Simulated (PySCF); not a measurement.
**UBP86/def2-TZVP run of Si2H3ClF (SMILES F[SiH][SiH2]Cl)**

Aim: the vertical doublet–quartet gap of Si2H3ClF at UBP86/def2-TZVP, from 2 runs. 

Program for the calculation: PySCF 2.14.0.

### Step 1. The molecule

Si2H3ClF: 7 atoms, total charge 0, spin state doublet. As SMILES, `F[SiH][SiH2]Cl`. Geometry: relaxed at PBE0-D4/def2-TZVP. This is one conformer, not always the lowest.

Bond lengths: F1–Si2 1.610 Å, Si2–Si3 2.344 Å, Si3–Cl4 2.062 Å, Si2–H5 1.492 Å, Si3–H6 1.486 Å, Si3–H7 1.483 Å. Angles: F1–Si2–Si3 111.0°, Si2–Si3–Cl4 104.1°, F1–Si2–H5 107.4°, Si3–Si2–H5 112.6°, Si2–Si3–H6 114.8°, Si2–Si3–H7 111.5°, Cl4–Si3–H6 108.3°, Cl4–Si3–H7 108.7°, H6–Si3–H7 109.2°.

### Step 2. A single-point energy at UBP86/def2-TZVP

Input file input.py:

```python
from pyscf import gto, dft

mol = gto.M(
    atom='''
F     -1.343784    -3.598605     2.735568
Si    -1.634424    -2.142571     0.081069
Si     1.430712     1.028578    -0.334859
Cl     0.478290     2.843849    -3.647738
H     -4.262655    -1.129111    -0.041007
H      1.449609     2.926808     1.734958
H      3.998283    -0.057826    -0.614539
''',
    charge=0,
    verbose=4,
    unit='bohr',
    spin=1,
    basis='def2-tzvp',
    max_memory=1860,
)

mf = dft.UKS(mol)
mf.xc = 'bp86'
mf.conv_tol = 1e-10
mf.grids.level = 4
mf.kernel()
if not mf.converged:
    mf = mf.newton().run(mf.mo_coeff, mf.mo_occ)

energy = mf.e_tot
print('E(%s) = %.9f' % ('BP86', energy))
```

Launch:

```
$ OMP_NUM_THREADS=1 python input.py
```

Standard output:

```text
PySCF version 2.14.0

[INPUT] num. atoms = 7
[INPUT] num. electrons = 57
[INPUT] charge = 0
[INPUT] spin (= nelec alpha-beta = 2S) = 1
[INPUT] symmetry False subgroup None
[INPUT] Mole.unit = bohr
[INPUT] Symbol           X                Y                Z      unit          X                Y                Z       unit  Magmom
[INPUT]  1 F     -0.711099869199  -1.904299757103   1.447600244522 AA   -1.343784000000  -3.598605000000   2.735568000000 Bohr   0.0
[INPUT]  2 Si    -0.864899933781  -1.133799745978   0.042899867312 AA   -1.634424000000  -2.142571000000   0.081069000000 Bohr   0.0
[INPUT]  3 Si     0.757100185790   0.544300037254  -0.177199751671 AA    1.430712000000   1.028578000000  -0.334859000000 Bohr   0.0
[INPUT]  4 Cl     0.253100168211   1.504900082098  -1.930299821007 AA    0.478290000000   2.843849000000  -3.647738000000 Bohr   0.0
[INPUT]  5 H     -2.255699884014  -0.597499809799  -0.021699969888 AA   -4.262655000000  -1.129111000000  -0.041007000000 Bohr   0.0
[INPUT]  6 H      0.767100047545   1.548800094338   0.918100235503 AA    1.449609000000   2.926808000000   1.734958000000 Bohr   0.0
[INPUT]  7 H      2.115800246409  -0.030600201399  -0.325200034022 AA    3.998283000000  -0.057826000000  -0.614539000000 Bohr   0.0

nuclear repulsion = 255.09444526011
number of shells = 62
number of NR pGTOs = 259
number of NR cGTOs = 160
basis = def2-tzvp
ecp = {}

******** <class 'pyscf.dft.uks.UKS'> ********
method = UKS
initial guess = minao
damping factor = 0
level_shift factor = 0
DIIS = <class 'pyscf.scf.diis.CDIIS'>
diis_start_cycle = 1
diis_space = 8
diis_damp = 0
SCF conv_tol = 1e-10
SCF conv_tol_grad = None
SCF max_cycles = 50
direct_scf = True
direct_scf_tol = 1e-13
number electrons alpha = 29  beta = 28
XC library pyscf.dft.libxc version 7.0.0
    S. Lehtola, C. Steigemann, M. J.T. Oliveira, and M. A.L. Marques.,  SoftwareX 7, 1–5 (2018)
XC functionals = bp86
    A. D. Becke.,  Phys. Rev. A 38, 3098 (1988)
    J. P. Perdew.,  Phys. Rev. B 33, 8822 (1986)
radial grids:
    Treutler-Ahlrichs [JCP 102, 346 (1995); DOI:10.1063/1.469408] (M4) radial grids

becke partition: Becke, JCP 88, 2547 (1988); DOI:10.1063/1.454033
pruning grids: <function nwchem_prune>
grids dens level: 4
symmetrized grids: False
atomic radii adjust function: <function treutler_atomic_radii_adjust>
small_rho_cutoff = 0
Set gradient conv threshold to 1e-05
tot grids = 162488
init E= -1141.17774402133
[... the frontier-level lines of each cycle are left out ...]


cycle= 1 E= -1140.99546625651  delta_E= 0.182  |g|= 0.441  |ddm|= 1.54
cycle= 2 E= -1140.62207925621  delta_E= 0.373  |g|= 1.15  |ddm|= 0.767
cycle= 3 E= -1141.0573672713  delta_E= -0.435  |g|= 0.0972  |ddm|= 0.573
cycle= 4 E= -1141.06060630266  delta_E= -0.00324  |g|= 0.0555  |ddm|= 0.131
cycle= 5 E= -1141.06196438553  delta_E= -0.00136  |g|= 0.0124  |ddm|= 0.0538
cycle= 6 E= -1141.06203479692  delta_E= -7.04e-05  |g|= 0.00546  |ddm|= 0.0134
cycle= 7 E= -1141.062051445  delta_E= -1.66e-05  |g|= 0.00107  |ddm|= 0.00512
cycle= 8 E= -1141.06205209287  delta_E= -6.48e-07  |g|= 0.000327  |ddm|= 0.00146
cycle= 9 E= -1141.06205212124  delta_E= -2.84e-08  |g|= 0.00011  |ddm|= 0.000367
cycle= 10 E= -1141.06205212696  delta_E= -5.72e-09  |g|= 3.05e-05  |ddm|= 9.59e-05
cycle= 11 E= -1141.06205212746  delta_E= -4.96e-10  |g|= 1.44e-05  |ddm|= 4.08e-05
cycle= 12 E= -1141.06205212756  delta_E= -1.04e-10  |g|= 3.76e-06  |ddm|= 1.61e-05
cycle= 13 E= -1141.06205212757  delta_E= -5.68e-12  |g|= 9.59e-07  |ddm|= 3.62e-06
Extra cycle  E= -1141.06205212757  delta_E= 1.82e-12  |g|= 1.32e-06  |ddm|= 2.61e-06
converged SCF energy = -1141.06205212757  <S^2> = 0.75284624  2S+1 = 2.0028442
E(BP86) = -1141.062052128
```

Run time: 61 s. Hardware: 1 thread of Arm Neoverse V1, shared host; peak memory 1.2 GiB.

### Step 3. The quartet, same level

Input file run.py:

```python
from pyscf import gto, dft

mol = gto.M(
    atom='''
F     -0.711100    -1.904300     1.447600
Si    -0.864900    -1.133800     0.042900
Si     0.757100     0.544300    -0.177200
Cl     0.253100     1.504900    -1.930300
H     -2.255700    -0.597500    -0.021700
H      0.767100     1.548800     0.918100
H      2.115800    -0.030600    -0.325200
''',
    spin=3,
    basis='def2-tzvp',
    verbose=4,
    max_memory=1860,
)

calc0 = dft.UKS(mol, xc='bp86')
calc0.conv_tol = 1e-10
calc0.grids.level = 4
calc0.kernel()
if not calc0.converged:
    calc0 = calc0.newton().run(calc0.mo_coeff, calc0.mo_occ)

energy = calc0.e_tot
print(f'total energy: {energy:.8f} hartree')
```

Launch:

```
$ OMP_NUM_THREADS=1 python run.py
```

Standard output:

```text
PySCF version 2.14.0

[INPUT] num. atoms = 7
[INPUT] num. electrons = 57
[INPUT] charge = 0
[INPUT] spin (= nelec alpha-beta = 2S) = 3
[INPUT] symmetry False subgroup None
[INPUT] Mole.unit = angstrom
[INPUT] Symbol           X                Y                Z      unit          X                Y                Z       unit  Magmom
[INPUT]  1 F     -0.711100000000  -1.904300000000   1.447600000000 AA   -1.343784247178  -3.598605459009   2.735567537920 Bohr   0.0
[INPUT]  2 Si    -0.864900000000  -1.133800000000   0.042900000000 AA   -1.634424125136  -2.142571480032   0.081069250744 Bohr   0.0
[INPUT]  3 Si     0.757100000000   0.544300000000  -0.177200000000 AA    1.430711648908   1.028577929601  -0.334859469273 Bohr   0.0
[INPUT]  4 Cl     0.253100000000   1.504900000000  -1.930300000000 AA    0.478289682127   2.843848844858  -3.647738338248 Bohr   0.0
[INPUT]  5 H     -2.255700000000  -0.597500000000  -0.021700000000 AA   -4.262655219181  -1.129111359428  -0.041007056903 Bohr   0.0
[INPUT]  6 H      0.767100000000   1.548800000000   0.918100000000 AA    1.449608910154   2.926807821726   1.734957554963 Bohr   0.0
[INPUT]  7 H      2.115800000000  -0.030600000000  -0.325200000000 AA    3.998282534355  -0.057825619412  -0.614538935709 Bohr   0.0

nuclear repulsion = 255.094451152267
number of shells = 62
number of NR pGTOs = 259
number of NR cGTOs = 160
basis = def2-tzvp
ecp = {}

******** <class 'pyscf.dft.uks.UKS'> ********
method = UKS
initial guess = minao
damping factor = 0
level_shift factor = 0
DIIS = <class 'pyscf.scf.diis.CDIIS'>
diis_start_cycle = 1
diis_space = 8
diis_damp = 0
SCF conv_tol = 1e-10
SCF conv_tol_grad = None
SCF max_cycles = 50
direct_scf = True
direct_scf_tol = 1e-13
number electrons alpha = 30  beta = 27
XC library pyscf.dft.libxc version 7.0.0
    S. Lehtola, C. Steigemann, M. J.T. Oliveira, and M. A.L. Marques.,  SoftwareX 7, 1–5 (2018)
XC functionals = bp86
    A. D. Becke.,  Phys. Rev. A 38, 3098 (1988)
    J. P. Perdew.,  Phys. Rev. B 33, 8822 (1986)
radial grids:
    Treutler-Ahlrichs [JCP 102, 346 (1995); DOI:10.1063/1.469408] (M4) radial grids

becke partition: Becke, JCP 88, 2547 (1988); DOI:10.1063/1.454033
pruning grids: <function nwchem_prune>
grids dens level: 4
symmetrized grids: False
atomic radii adjust function: <function treutler_atomic_radii_adjust>
small_rho_cutoff = 0
Set gradient conv threshold to 1e-05
tot grids = 162488
init E= -1141.17774433302
[... the frontier-level lines of each cycle are left out ...]


cycle= 1 E= -1140.8088389424  delta_E= 0.369  |g|= 0.454  |ddm|= 1.71


cycle= 2 E= -1139.71884173653  delta_E= 1.09  |g|= 1.69  |ddm|= 1.42


cycle= 3 E= -1140.79809787755  delta_E= -1.08  |g|= 0.319  |ddm|= 1.18


cycle= 4 E= -1140.85849308243  delta_E= -0.0604  |g|= 0.18  |ddm|= 0.71


cycle= 5 E= -1140.88353637218  delta_E= -0.025  |g|= 0.0387  |ddm|= 0.308


cycle= 6 E= -1140.88415063293  delta_E= -0.000614  |g|= 0.022  |ddm|= 0.0631


cycle= 7 E= -1140.88440658827  delta_E= -0.000256  |g|= 0.00765  |ddm|= 0.0336


cycle= 8 E= -1140.88445345563  delta_E= -4.69e-05  |g|= 0.00368  |ddm|= 0.021


cycle= 9 E= -1140.88446486601  delta_E= -1.14e-05  |g|= 0.000777  |ddm|= 0.0063


cycle= 10 E= -1140.88446516894  delta_E= -3.03e-07  |g|= 0.00041  |ddm|= 0.00162


cycle= 11 E= -1140.8844652977  delta_E= -1.29e-07  |g|= 0.000267  |ddm|= 0.0011


cycle= 12 E= -1140.88446533537  delta_E= -3.77e-08  |g|= 6.11e-05  |ddm|= 0.000345


cycle= 13 E= -1140.88446533789  delta_E= -2.52e-09  |g|= 2.34e-05  |ddm|= 0.00013


cycle= 14 E= -1140.88446533815  delta_E= -2.65e-10  |g|= 1.46e-05  |ddm|= 4.69e-05


cycle= 15 E= -1140.88446533827  delta_E= -1.15e-10  |g|= 2.63e-06  |ddm|= 1.94e-05


cycle= 16 E= -1140.88446533827  delta_E= -4.55e-12  |g|= 1.2e-06  |ddm|= 6.63e-06


Extra cycle  E= -1140.88446533826  delta_E= 1.34e-11  |g|= 3.53e-06  |ddm|= 8.01e-06
converged SCF energy = -1140.88446533826  <S^2> = 3.7529202  2S+1 = 4.0014598
total energy: -1140.88446534 hartree
```

Run time: 73 s. Hardware: 1 thread of Arm Neoverse V1, shared host; peak memory 1.2 GiB.

### Step 4. What came out

Level: UBP86/def2-TZVP.

| quantity | value |
| --- | --- |
| doublet: total energy | -1141.06205 Eh |
| doublet: dipole moment | 0.23 D |
| doublet: HOMO energy (highest over α and β) | -5.40 eV |
| doublet: LUMO energy (lowest over α and β) | -3.86 eV |
| doublet: ⟨S²⟩ | 0.753 |
| quartet: total energy | -1140.88447 Eh |
| quartet: dipole moment | 1.01 D |
| quartet: HOMO energy (highest over α and β) | -2.81 eV |
| quartet: ⟨S²⟩ | 3.753 |
| vertical energy of the quartet above the doublet | 4.832 eV |

**Reading.** At this shape the quartet lies 4.83 eV (466 kJ/mol) above the doublet.
